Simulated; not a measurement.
# Be3Si2: what a guessed cell relaxes into

The task: take a trial cell of Be3Si2 to zero force and stress.

Method: DFT PBE, scalar-relativistic, plane waves, PAW.

### Step 1. Starting point

It takes space group P-62m (No. 189, hexagonal). Conventional cell: a = 6.780 Å, b = 6.780 Å, c = 14.000 Å, α = 90.00°, β = 90.00°, γ = 120.00°. Be (site symmetry m2m) has 2 Si at 2.26 Å as nearest neighbours. Si (site symmetry -6) has 3 Be at 2.26 Å as nearest neighbours.

Structure file:

```cif
data_structure
_symmetry_space_group_name_H-M 'P 1'
_symmetry_Int_Tables_number 1
_cell_length_a 6.7803
_cell_length_b 6.7803
_cell_length_c 14.0000
_cell_angle_alpha 90.000
_cell_angle_beta 90.000
_cell_angle_gamma 120.000
_cell_volume 557.38
loop_
_atom_site_label
_atom_site_type_symbol
_atom_site_fract_x
_atom_site_fract_y
_atom_site_fract_z
_atom_site_occupancy
Be1 Be 0.33333 0.33333 0.50000 1
Be2 Be 0.00000 0.66667 0.50000 1
Be3 Be 0.66667 0.00000 0.50000 1
Si1 Si 0.00000 0.00000 0.50000 1
Si2 Si 0.66667 0.33333 0.50000 1
```

A structure generator made this guess: ordered sheet modelled on a layer of BeSi (1 of 3 Si left empty). Lengths come from tabulated atomic sizes and are only a guess.

It is a sheet, periodic along a and b, with vacuum along c; volumes and pressures of the box carry no meaning, and space groups named for it are those of the box.

### Step 2. Probe: one point on a coarse mesh

Contents of input.yaml:

```yaml
crystal:
  lattice:
    - [5.871882, -3.390133, 0.0]
    - [0.0, 6.780266, 0.0]
    - [0.0, 0.0, 14.0]
  atoms:
    - { symbol: Be, position: [0.33333333, 0.33333333, 0.5] }
    - { symbol: Be, position: [0.0, 0.66666667, 0.5] }
    - { symbol: Be, position: [0.66666667, 0.0, 0.5] }
    - { symbol: Si, position: [0.0, 0.0, 0.5] }
    - { symbol: Si, position: [0.66666667, 0.33333333, 0.5] }
  periodic: [true, true, false]
basis:
  ecutwfc: 420
kpoints:
  mp_grid: { grid: [3, 3, 1] }
hamiltonian:
  xc: pbe
scf:
  occupations: { method: gaussian, width: 0.1 }
  lower_state_search: "off"
output:
  forces: true
  stress: true
  eigenvalues: true
```

Run with:

```
$ dft run input.yaml --threads 1 --pin off --max-ram 2048MiB --backend cpu --events-out ev --progress --plain --runs-dir out
```

Log, shortened:

```text
[...]
SCF converged after 8 iterations
Free energy (F): -1541.418797 eV
[...]
E sigma→0 (E₀):  -1541.402704 eV
Entropy (-TS):   -0.032185 eV (-6.437 meV/atom)
Fermi energy:    -4.683242 eV
[...]
--- Forces (eV/Å), atoms counted from 1 ---
  atom   1  Be     0.00000000    -1.22764179     0.00000000
  atom   2  Be    -1.06316897     0.61382089     0.00000000
  atom   3  Be     1.06316897     0.61382089    -0.00000000
  atom   4  Si     0.00000000    -0.00000000    -0.00000000
  atom   5  Si    -0.00000000    -0.00000000     0.00000000
[...]
--- 2D stress c σ (N/m, compression-positive) ---
       -2.452927       0.000000       0.000000
       -0.000000      -2.452927       0.000000
        0.000000       0.000000       0.000000
  P = ½ c Tr σ = -2.4529 N/m
--- Band table (eV) ---
  k-point 0: bands = ["-12.0843", "-10.7262", "-7.3329", "-7.3329", "-5.8396", "-5.8396", "-5.4795", "-4.6489", "-3.3226", "-1.8162", "-1.8162", "-1.5864"]
[...]
```

Wall time 5.2 s (1 thread of Arm Neoverse V1, shared host); peak memory 0.64 GiB.

Read-out: largest force 1.23 eV/Å, gap on this mesh none (metal). A cheap, loose relaxation comes first.

### Step 3. Coarse relaxation

input.yaml, as its differences from that of step 2:

```diff
@@ -25 +25,6 @@
   eigenvalues: true
+relax:
+  adjacent_minimum: "off"
+  f_tol: 0.04
+  max_steps: 70
+  cell: { stress_2d_tol: 0.16 }
```

Run with:

```
$ dft run input.yaml --threads 1 --pin off --max-ram 2048MiB --backend cpu --events-out ev --progress --plain --runs-dir out
```

Log:

```text
Warning: crystal.periodic: the lattice vector that does not repeat stood 0.000° off the slab's normal, 14.000 Å along it as the deck builds it. The run solves the slab on a vector along the normal, 23.800 Å long, with every atom where it was (on the deck's vector they left 14.00 Å outside them, and the widest stretch free of ions among them is 0.00 Å). A fractional position that the run reports is one of the run's cell, which starts as this one, and not of the deck's: it goes into a deck with that cell's vectors. The slab on that cell runs as it stands in a deck that lists each atom with its symbol and moment, types crystal.periodic and leaves out crystal.checkpoint, crystal.saddle_side, crystal.structure_sha256, crystal.space_group, crystal.setting, crystal.reduce_to_primitive, crystal.supercell, crystal.defects and each atom's wyckoff. Where those keys changed the vectors of the plane, lay the indices of each lattice_plane and lattice_line anew on these rows. Along the normal they count this vector already. An outside_sphere can name other atoms there (type this run's as sites). In the order of the run's atom list the slab is: crystal.lattice: [[5.871882, -3.390133, 0.0], [0.0, 6.780266, 0.0], [-0.0, 0.0, 23.8]]; position: [0.33333333, 0.33333333, 0.2941176470588235]; position: [0.0, 0.66666667, 0.2941176470588235]; position: [0.66666667, 0.0, 0.2941176470588235]; position: [0.0, 0.0, 0.2941176470588235]; position: [0.66666667, 0.33333333, 0.2941176470588235];
Warning: RAYON_NUM_THREADS=1 ignored (pool sized by the plan → 1); use --threads N
crystal.periodic: the lattice vector that does not repeat stood 0.000° off the slab's normal, 14.000 Å along it as the deck builds it. The run solves the slab on a vector along the normal, 23.800 Å long, with every atom where it was (on the deck's vector they left 14.00 Å outside them, and the widest stretch free of ions among them is 0.00 Å). A fractional position that the run reports is one of the run's cell, which starts as this one, and not of the deck's: it goes into a deck with that cell's vectors. The slab on that cell runs as it stands in a deck that lists each atom with its symbol and moment, types crystal.periodic and leaves out crystal.checkpoint, crystal.saddle_side, crystal.structure_sha256, crystal.space_group, crystal.setting, crystal.reduce_to_primitive, crystal.supercell, crystal.defects and each atom's wyckoff. Where those keys changed the vectors of the plane, lay the indices of each lattice_plane and lattice_line anew on these rows. Along the normal they count this vector already. An outside_sphere can name other atoms there (type this run's as sites). In the order of the run's atom list the slab is: crystal.lattice: [[5.871882, -3.390133, 0.0], [0.0, 6.780266, 0.0], [-0.0, 0.0, 23.8]]; position: [0.33333333, 0.33333333, 0.2941176470588235]; position: [0.0, 0.66666667, 0.2941176470588235]; position: [0.66666667, 0.0, 0.2941176470588235]; position: [0.0, 0.0, 0.2941176470588235]; position: [0.66666667, 0.33333333, 0.2941176470588235];
Engine: dft, aarch64-unknown-linux-gnu
Pseudopotentials: kind: paw
Pseudopotential: Be, paw, valence charge 2, recommended cutoff 420 eV (normal), Be.paw
Pseudopotential: Si, paw, valence charge 4, recommended cutoff 420 eV (normal), Si.paw
Functional definition: PBE
  parameter kappa = 0.804
  parameter beta = 0.06672455060314922
  exchange = pbe_x(kappa = kappa, mu = beta*pi^2/3)
  correlation = pbe_c(beta = beta)
Crystal: 5 atoms, lattice volume = 947.548 Å³
Basis set: ecut = 420 eV, 18535 PW (Γ), exchange–correlation on 96×96×320 points (8 copies of the dense FFT grid, shifted against one another)
Bands: 12, of which v1, the nominal top of the filled ones, is band 7 counted from 1 (6 counted from 0)
Symmetry: 12 space group operations
Space group: P-62m (ITA 189), of the structure as read, at distance tolerance 9.8e-5 Å
k-points: 3 of 9 (time reversal used)
Non-local potential: Be, projectors of the file, l = 0: 2, l = 1: 2, l = 2: 1
Non-local potential: Si, projectors of the file, l = 0: 2, l = 1: 2, l = 2: 2
PAW form: soft (Blöchl's): semilocal exchange-correlation on the pseudo side does not see the compensation charge
PAW one-centre angular grid: Be, 110 points (default); XC on 64 Gauss nodes
PAW one-centre angular grid: Si, 110 points (default); XC on 64 Gauss nodes
Initial density: superposition of atomic densities (neutral atoms: chi_scale 0, normalization atom), corrected by the library's trained network
Initial wavefunctions: pseudopotential atomic-orbital guess
Functional: x = pbe(κ = 0.804, μ = 0.2195149727645171), c = pbe(β = 0.06672455060314922)
SCF iter   1: F=—  HF=-1541.420784 eV  |F-HF|=—  |Δ(HF+E_count)|=         —  Δρ=1.96e-3  dr2=6.26e-2  ethr=1.77e-3  ⟨swp⟩=12.3  Hψ=405  notcnv=0
preconditioner: auto → LDOS  [insulator: Δε(μ)=0.222 eV  Ē_g=4.839 eV  σ=0.100 eV  W_gap=0.58  n_scr=52 (ndim 8)  ℏωp=4.5 eV  f_vac=0.764  D(μ)=6.09/eV (n_scr^D=14)  ε∞_Penn≈1.9  β→1.0]
SCF iter   2: F=—  HF=-1541.415688 eV  |F-HF|=—  |Δ(HF+E_count)|=   5.10e-3  Δρ=6.64e-4  dr2=5.35e-3  ethr=4.47e-4  ⟨swp⟩=3.0  Hψ=95  notcnv=0  defer=1
SCF iter   3: F=—  HF=-1541.418437 eV  |F-HF|=—  |Δ(HF+E_count)|=   2.75e-3  Δρ=2.63e-4  dr2=2.73e-3  ethr=3.82e-5  ⟨swp⟩=3.0  Hψ=59  notcnv=0  defer=1
SCF iter   4: F=—  HF=-1541.418501 eV  |F-HF|=—  |Δ(HF+E_count)|=   6.31e-5  Δρ=1.80e-4  dr2=4.34e-4  ethr=1.95e-5  ⟨swp⟩=2.7  Hψ=59  notcnv=0  defer=1
SCF iter   5: F=—  HF=-1541.418634 eV  |F-HF|=—  |Δ(HF+E_count)|=   1.33e-4  Δρ=6.10e-5  dr2=9.03e-5  ethr=3.10e-6  ⟨swp⟩=2.3  Hψ=56  notcnv=0  defer=1
SCF iter   6: F=—  HF=-1541.418796 eV  |F-HF|=—  |Δ(HF+E_count)|=   1.62e-4  Δρ=2.04e-5  dr2=1.05e-5  ethr=6.45e-7  ⟨swp⟩=2.3  Hψ=55  notcnv=0  defer=1
SCF iter   7: F=—  HF=-1541.418796 eV  |F-HF|=—  |Δ(HF+E_count)|=   4.10e-7  Δρ=4.74e-6  dr2=3.59e-7  ethr=7.49e-8  ⟨swp⟩=3.0  Hψ=59  notcnv=0  defer=1
SCF iter   8: F=-1541.418797 eV  HF=-1541.418797 eV  |F-HF|=6.92e-8  |Δ(HF+E_count)|=   6.25e-7  Δρ=1.50e-6  dr2=5.07e-8  ethr=7.14e-10  ⟨swp⟩=10.0  Hψ=227  notcnv=0
SCF 1 converged in 8 iterations: F = -1541.418797 eV  dr2 = 5.07e-8
relax step   1: F+E_penalty+E_count = -1541.41879688 eV  Δ(F+E_penalty+E_count) = +0.000e0 eV  max|allowed force component| = 1.228e0 eV/Å  Δτ_max = 0.0000 Å  P = -2.453 N/m  Ω = 947.548 Å³  fix = [c, alpha, beta]  reactions: c -0.000 N/m  (8 SCF iters, dr2 threshold 1.00e-7 eV, accepted)
Crystal: 5 atoms, lattice volume = 938.624 Å³
Basis set: ecut = 420 eV, 18379 PW (Γ), exchange–correlation on 96×96×320 points (8 copies of the dense FFT grid, shifted against one another)
Initial density: handed on by an earlier stage of this run
Initial wavefunctions: those handed on with the density
iter 1 solved again at ethr=1.86e-3 eV; its pass at ethr=3.10e-3 eV (dr2=2.60e-1 eV) is discarded
SCF iter   1: F=—  HF=-1542.121317 eV  |F-HF|=—  |Δ(HF+E_count)|=         —  Δρ=4.28e-3  dr2=2.69e-1  ethr=1.86e-3  ⟨swp⟩=1.0  Hψ=409  notcnv=0
preconditioner: auto → LDOS  [metal: Δε(μ)=0.000 eV  Ē_g=5.187 eV  σ=0.100 eV  W_gap=0.00  n_scr=52 (ndim 8)  ℏωp=4.5 eV  f_vac=0.756  D(μ)=5.02/eV (n_scr^D=6)  β→1.0]
SCF iter   2: F=—  HF=-1542.090716 eV  |F-HF|=—  |Δ(HF+E_count)|=   3.06e-2  Δρ=2.13e-3  dr2=7.99e-2  ethr=1.86e-3  ⟨swp⟩=3.0  Hψ=80  notcnv=0
SCF iter   3: F=—  HF=-1542.077292 eV  |F-HF|=—  |Δ(HF+E_count)|=   1.34e-2  Δρ=3.98e-4  dr2=2.97e-3  ethr=5.71e-4  ⟨swp⟩=3.0  Hψ=80  notcnv=0
SCF iter   4: F=—  HF=-1542.077610 eV  |F-HF|=—  |Δ(HF+E_count)|=   3.18e-4  Δρ=1.62e-4  dr2=4.50e-4  ethr=2.12e-5  ⟨swp⟩=2.0  Hψ=74  notcnv=0
SCF iter   5: F=—  HF=-1542.077833 eV  |F-HF|=—  |Δ(HF+E_count)|=   2.23e-4  Δρ=4.80e-5  dr2=5.25e-5  ethr=3.21e-6  ⟨swp⟩=2.3  Hψ=57  notcnv=0
SCF iter   6: F=—  HF=-1542.077831 eV  |F-HF|=—  |Δ(HF+E_count)|=   2.13e-6  Δρ=1.14e-5  dr2=2.35e-6  ethr=3.75e-7  ⟨swp⟩=2.7  Hψ=58  notcnv=0
SCF iter   7: F=-1542.077832 eV  HF=-1542.077832 eV  |F-HF|=8.73e-8  |Δ(HF+E_count)|=   1.48e-6  Δρ=2.28e-6  dr2=1.17e-7  ethr=3.57e-9  ⟨swp⟩=10.3  Hψ=239  notcnv=0
SCF 2 converged in 7 iterations: F = -1542.077832 eV  dr2 = 1.17e-7
relax step   2: F+E_penalty+E_count = -1542.07783216 eV  Δ(F+E_penalty+E_count) = -6.590e-1 eV  max|allowed force component| = 7.756e-1 eV/Å  Δτ_max = 0.1949 Å  P = -0.601 N/m  Ω = 938.624 Å³  energy of the carried Pulay correction = +8.675e-5 eV  fix = [c, alpha, beta]  reactions: c -0.000 N/m  (7 SCF iters, dr2 threshold 5.00e-7 eV, accepted)
Crystal: 5 atoms, lattice volume = 948.357 Å³
iter 1 solved again at ethr=1.15e-3 eV; its pass at ethr=3.10e-3 eV (dr2=1.61e-1 eV) is discarded
SCF iter   1: F=—  HF=-1542.385091 eV  |F-HF|=—  |Δ(HF+E_count)|=         —  Δρ=4.07e-3  dr2=1.67e-1  ethr=1.15e-3  ⟨swp⟩=1.3  Hψ=395  notcnv=0
preconditioner: auto → LDOS  [metal: Δε(μ)=0.000 eV  Ē_g=5.385 eV  σ=0.100 eV  W_gap=0.00  n_scr=52 (ndim 8)  ℏωp=4.5 eV  f_vac=0.763  D(μ)=5.02/eV (n_scr^D=6)  β→1.0]
SCF iter   2: F=—  HF=-1542.395660 eV  |F-HF|=—  |Δ(HF+E_count)|=   1.06e-2  Δρ=1.44e-3  dr2=3.46e-2  ethr=1.15e-3  ⟨swp⟩=3.0  Hψ=81  notcnv=0
SCF iter   3: F=—  HF=-1542.390704 eV  |F-HF|=—  |Δ(HF+E_count)|=   4.96e-3  Δρ=3.42e-4  dr2=1.81e-3  ethr=2.47e-4  ⟨swp⟩=2.7  Hψ=70  notcnv=0
SCF iter   4: F=—  HF=-1542.391297 eV  |F-HF|=—  |Δ(HF+E_count)|=   5.93e-4  Δρ=1.43e-4  dr2=3.03e-4  ethr=1.29e-5  ⟨swp⟩=2.3  Hψ=59  notcnv=0
SCF iter   5: F=—  HF=-1542.391506 eV  |F-HF|=—  |Δ(HF+E_count)|=   2.09e-4  Δρ=4.71e-5  dr2=4.86e-5  ethr=2.17e-6  ⟨swp⟩=2.3  Hψ=59  notcnv=0
SCF iter   6: F=—  HF=-1542.391504 eV  |F-HF|=—  |Δ(HF+E_count)|=   2.36e-6  Δρ=8.44e-6  dr2=1.26e-6  ethr=3.47e-7  ⟨swp⟩=2.7  Hψ=58  notcnv=0
SCF iter   7: F=-1542.391506 eV  HF=-1542.391505 eV  |F-HF|=7.13e-8  |Δ(HF+E_count)|=   1.92e-6  Δρ=1.84e-6  dr2=5.37e-8  ethr=3.57e-9  ⟨swp⟩=8.7  Hψ=219  notcnv=0
SCF 3 converged in 7 iterations: F = -1542.391506 eV  dr2 = 5.37e-8
relax step   3: F+E_penalty+E_count = -1542.39150555 eV  Δ(F+E_penalty+E_count) = -3.137e-1 eV  max|allowed force component| = 2.959e-1 eV/Å  Δτ_max = 0.1948 Å  P = +0.933 N/m  Ω = 948.357 Å³  energy of the carried Pulay correction = -7.833e-6 eV  fix = [c, alpha, beta]  reactions: c +0.000 N/m  (7 SCF iters, dr2 threshold 5.00e-7 eV, accepted)
[... 12 lines left out ...]
relax step   4: F+E_penalty+E_count = -1542.64959883 eV  Δ(F+E_penalty+E_count) = -2.581e-1 eV  max|allowed force component| = 1.687e-1 eV/Å  Δτ_max = 0.1950 Å  P = +1.175 N/m  Ω = 992.514 Å³  energy of the carried Pulay correction = -4.250e-4 eV  fix = [c, alpha, beta]  reactions: c +0.000 N/m  (7 SCF iters, dr2 threshold 5.00e-7 eV, accepted)
[... 16 lines left out ...]
relax step   5: F+E_penalty+E_count = -1542.89257942 eV  Δ(F+E_penalty+E_count) = -2.430e-1 eV  max|allowed force component| = 1.614e-1 eV/Å  Δτ_max = 0.1930 Å  P = +0.750 N/m  Ω = 1048.322 Å³  energy of the carried Pulay correction = -9.259e-4 eV  fix = [c, alpha, beta]  reactions: c +0.000 N/m  (9 SCF iters, dr2 threshold 5.00e-7 eV, accepted)
[... 12 lines left out ...]
relax step   6: F+E_penalty+E_count = -1543.04445983 eV  Δ(F+E_penalty+E_count) = -1.519e-1 eV  max|allowed force component| = 1.135e-1 eV/Å  Δτ_max = 0.1950 Å  P = +0.105 N/m  Ω = 1101.850 Å³  energy of the carried Pulay correction = -1.381e-3 eV  fix = [c, alpha, beta]  reactions: c +0.000 N/m  (7 SCF iters, dr2 threshold 5.00e-7 eV, accepted)
[... 11 lines left out ...]
relax step   7: F+E_penalty+E_count = -1543.07558197 eV  Δ(F+E_penalty+E_count) = -3.112e-2 eV  max|allowed force component| = 1.193e-2 eV/Å  Δτ_max = 0.1418 Å  P = +0.012 N/m  Ω = 1113.050 Å³  energy of the carried Pulay correction = -1.473e-3 eV  fix = [c, alpha, beta]  reactions: c +0.000 N/m  (6 SCF iters, dr2 threshold 5.00e-7 eV, accepted)
Basis set: ecut = 420 eV, 21799 PW (Γ), exchange–correlation on 100×100×320 points (8 copies of the dense FFT grid, shifted against one another)
Initial wavefunctions: pseudopotential atomic-orbital guess (no wavefunctions were taken with the density)
iter 1 solved again at ethr=1.90e-7 eV; its pass at ethr=3.10e-3 eV (dr2=2.67e-5 eV) is discarded
SCF iter   1: F=—  HF=-1543.081276 eV  |F-HF|=—  |Δ(HF+E_count)|=         —  Δρ=5.47e-5  dr2=3.51e-6  ethr=1.90e-7  ⟨swp⟩=4.7  Hψ=518  notcnv=0
preconditioner: auto → LDOS  [metal: Δε(μ)=0.000 eV  Ē_g=5.482 eV  σ=0.100 eV  W_gap=0.00  n_scr=50 (ndim 8)  ℏωp=4.2 eV  f_vac=0.776  D(μ)=5.02/eV (n_scr^D=6)  β→1.0]
SCF iter   2: F=—  HF=-1543.081529 eV  |F-HF|=—  |Δ(HF+E_count)|=   2.54e-4  Δρ=3.21e-6  dr2=1.17e-7  ethr=2.51e-8  ⟨swp⟩=2.0  Hψ=58  notcnv=0
SCF iter   3: F=—  HF=-1543.081515 eV  |F-HF|=—  |Δ(HF+E_count)|=   1.43e-5  Δρ=1.17e-6  dr2=2.60e-8  ethr=8.38e-10  ⟨swp⟩=2.0  Hψ=58  notcnv=0
SCF iter   4: F=—  HF=-1543.081515 eV  |F-HF|=—  |Δ(HF+E_count)|=   2.46e-8  Δρ=5.97e-7  dr2=6.98e-9  ethr=1.85e-10  ⟨swp⟩=2.0  Hψ=58  notcnv=0
SCF iter   5: F=-1543.081515 eV  HF=-1543.081515 eV  |F-HF|=5.57e-10  |Δ(HF+E_count)|=   7.63e-9  Δρ=6.21e-8  dr2=9.91e-11  ethr=3.66e-12  ⟨swp⟩=8.7  Hψ=241  notcnv=0
SCF 8 converged in 5 iterations: F = -1543.081515 eV  dr2 = 9.91e-11
relax step   8: F+E_penalty+E_count = -1543.08151513 eV  Δ(F+E_penalty+E_count) = -5.933e-3 eV  max|allowed force component| = 1.195e-2 eV/Å  Δτ_max = 0.0000 Å  P = +0.033 N/m  Ω = 1113.050 Å³  fix = [c, alpha, beta]  reactions: c +0.000 N/m  stress off target by 3.30e-2 N/m on what of the cell is left free  SCF on the basis re-selected at this cell (its energy is not comparable with the rows above)  (5 SCF iters)
basis re-selected at this cell: Δ(F+E_penalty+E_count) = -5.933e-3 eV, ΔP = +0.021 N/m vs the last step (what re-selecting the basis moved, of the pressure what is left beyond the Pulay correction that the steps carried, after the strain that the cell walked since its last selection, with what the two solves' SCF thresholds leave and, on support functions, any second-order correction that the steps lacked; it is no measure of the basis error at this ecutwfc). The dense FFT grid was sized anew with the basis: this SCF ran on 50×50×160 points, the steps before it on 48×48×160, so part of this shift can come from that change (see relax.cell in the input reference). This SCF's stress stands 3.30e-2 N/m from its target on what of the cell is left free (relax.cell.stress_2d_tol is 1.60e-1 N/m) and its largest allowed force component is 1.19e-2 eV/Å (relax.f_tol is 4.00e-2 eV/Å): within both
SCF converged after 5 iterations
Free energy (F): -1543.081515 eV
Harris-Foulkes:  -1543.081515 eV  (|F-HF|=5.57e-10)
Internal energy: -1543.056440 eV  (E = F + TS)
E sigma→0 (E₀):  -1543.068978 eV
Entropy (-TS):   -0.025075 eV (-5.015 meV/atom)
Fermi energy:    -4.856349 eV
--- Per-component energies (eV) ---
  E_band       = -110.660806
  E_kinetic    = 124.912772
  E_local      = -2227.303134  (includes V_loc(G=0)·N_el)
  E_nonlocal   = 69.880465
  E_hartree    = 1036.507090
  E_xc         = -159.370902
  E_vxc        = -141.786796  (∫ρ·V_xc dr)
  E_paw        = -1204.377990  (= ΣΔE_a)
  E_vpaw       = -9.378114  (= ΣTr[D̂ρ^β])
  E_aug_tail   = 0.000012  (compensation charges beyond the density's cutoff)
  E_ewald      = 816.695247
  E_smearing   = -0.025075  (= −TS)
  E_closure    = -0.000000  (closes the sum)
  Σ components = -1543.081515   (vs F -1543.081515, Δ=0.00e0)
--- Forces (eV/Å), atoms counted from 1 ---
  atom   1  Be    -0.00000000    -0.01194564     0.00000000
  atom   2  Be    -0.01034523     0.00597282    -0.00000000
  atom   3  Be     0.01034523     0.00597282    -0.00000000
  atom   4  Si    -0.00000000     0.00000000     0.00000000
  atom   5  Si     0.00000000    -0.00000000    -0.00000000
  max |Σ_I F_I| component: 9.25e-18 eV/Å
--- 2D stress c σ (N/m, compression-positive) ---
        0.032960      -0.000000       0.000000
       -0.000000       0.032960       0.000000
        0.000000       0.000000       0.000000
  P = ½ c Tr σ = 0.0330 N/m
--- Band table (eV) ---
  k-point 0: bands = ["-12.0167", "-11.4121", "-7.3318", "-7.3318", "-6.1007", "-6.1007", "-5.4914", "-3.6508", "-2.0448", "-2.0448", "-1.9245", "-1.9245"]
  k-point 1: bands = ["-11.9051", "-11.5601", "-7.4474", "-7.1686", "-6.2218", "-5.8429", "-5.2496", "-4.3230", "-2.5243", "-2.0645", "-1.9850", "-1.0386"]
  k-point 2: bands = ["-11.7413", "-11.7413", "-7.5751", "-6.6914", "-6.6914", "-5.6109", "-4.8563", "-4.8563", "-2.8070", "-2.0895", "-1.5772", "-1.5772"]
--- Relaxed structure (7 steps of the walk, 7 accepted, 1 SCFs on fresh bases) ---
  F+E_penalty+E_count = -1543.08151513 eV   max|allowed force component| = 1.195e-2 eV/Å   (the final SCF, on the basis selected at the relaxed cell)
  cell:  # Å, volume = 1113.0503 Å³
    - [6.364059661049724, -3.674291558445897, -2.35729704603512e-81]
    - [-4.820065865148974e-34, 7.348583116891794, -1.3053117576449251e-96]
    - [-9.55463117740778e-81, -4.581888294686676e-96, 23.8]
  atoms:
    - { symbol: Be, position: [0.33333333333333337, 0.1689764694922963, 0.2941176470588235] }
    - { symbol: Be, position: [-0.1643568638410372, 0.6666666666666667, 0.2941176470588235] }
    - { symbol: Be, position: [0.831023530507704, 0.16435686384103715, 0.2941176470588235] }
    - { symbol: Si, position: [-3.31014669735079e-17, -3.447143737230807e-17, 0.2941176470588235] }
    - { symbol: Si, position: [0.6666666666666667, 0.3333333333333334, 0.2941176470588235] }
```

It took 49 s on 1 thread of Arm Neoverse V1, shared host; peak memory 0.71 GiB.

Relaxation path:

| step | energy from step 1 (eV/cell) | largest force component (eV/Å) | area (Å²) |
| --- | --- | --- | --- |
| 1 | 0.0000 | 1.2276 | 39.813 |
| 2 | -0.6590 | 0.7756 | 39.438 |
| 3 | -0.9727 | 0.2959 | 39.847 |
| 4 | -1.2308 | 0.1687 | 41.702 |
| 5 | -1.4738 | 0.1614 | 44.047 |
| 6 | -1.6257 | 0.1135 | 46.296 |
| 7 | -1.6568 | 0.0119 | 46.767 |
| 8 | -1.6627 | 0.0119 | 46.767 |

Step 1 is the start. The plane-wave basis is chosen anew at step 8, where the geometry repeats and the energy can jump. The program itself set the box along c to 23.8 Å, to cut off the images.

```csv
,before,after
a (Å),6.780,7.349
b (Å),6.780,7.349
γ (°),120.0,120.0
area (Å²/atom),7.96,9.35
thickness between outermost nuclei (Å),0.00,0.00
shortest distance (Å),2.260,2.121
layer group,p-62m (No. 79),p-62m (No. 79)
```

[end of part 1 of 2]
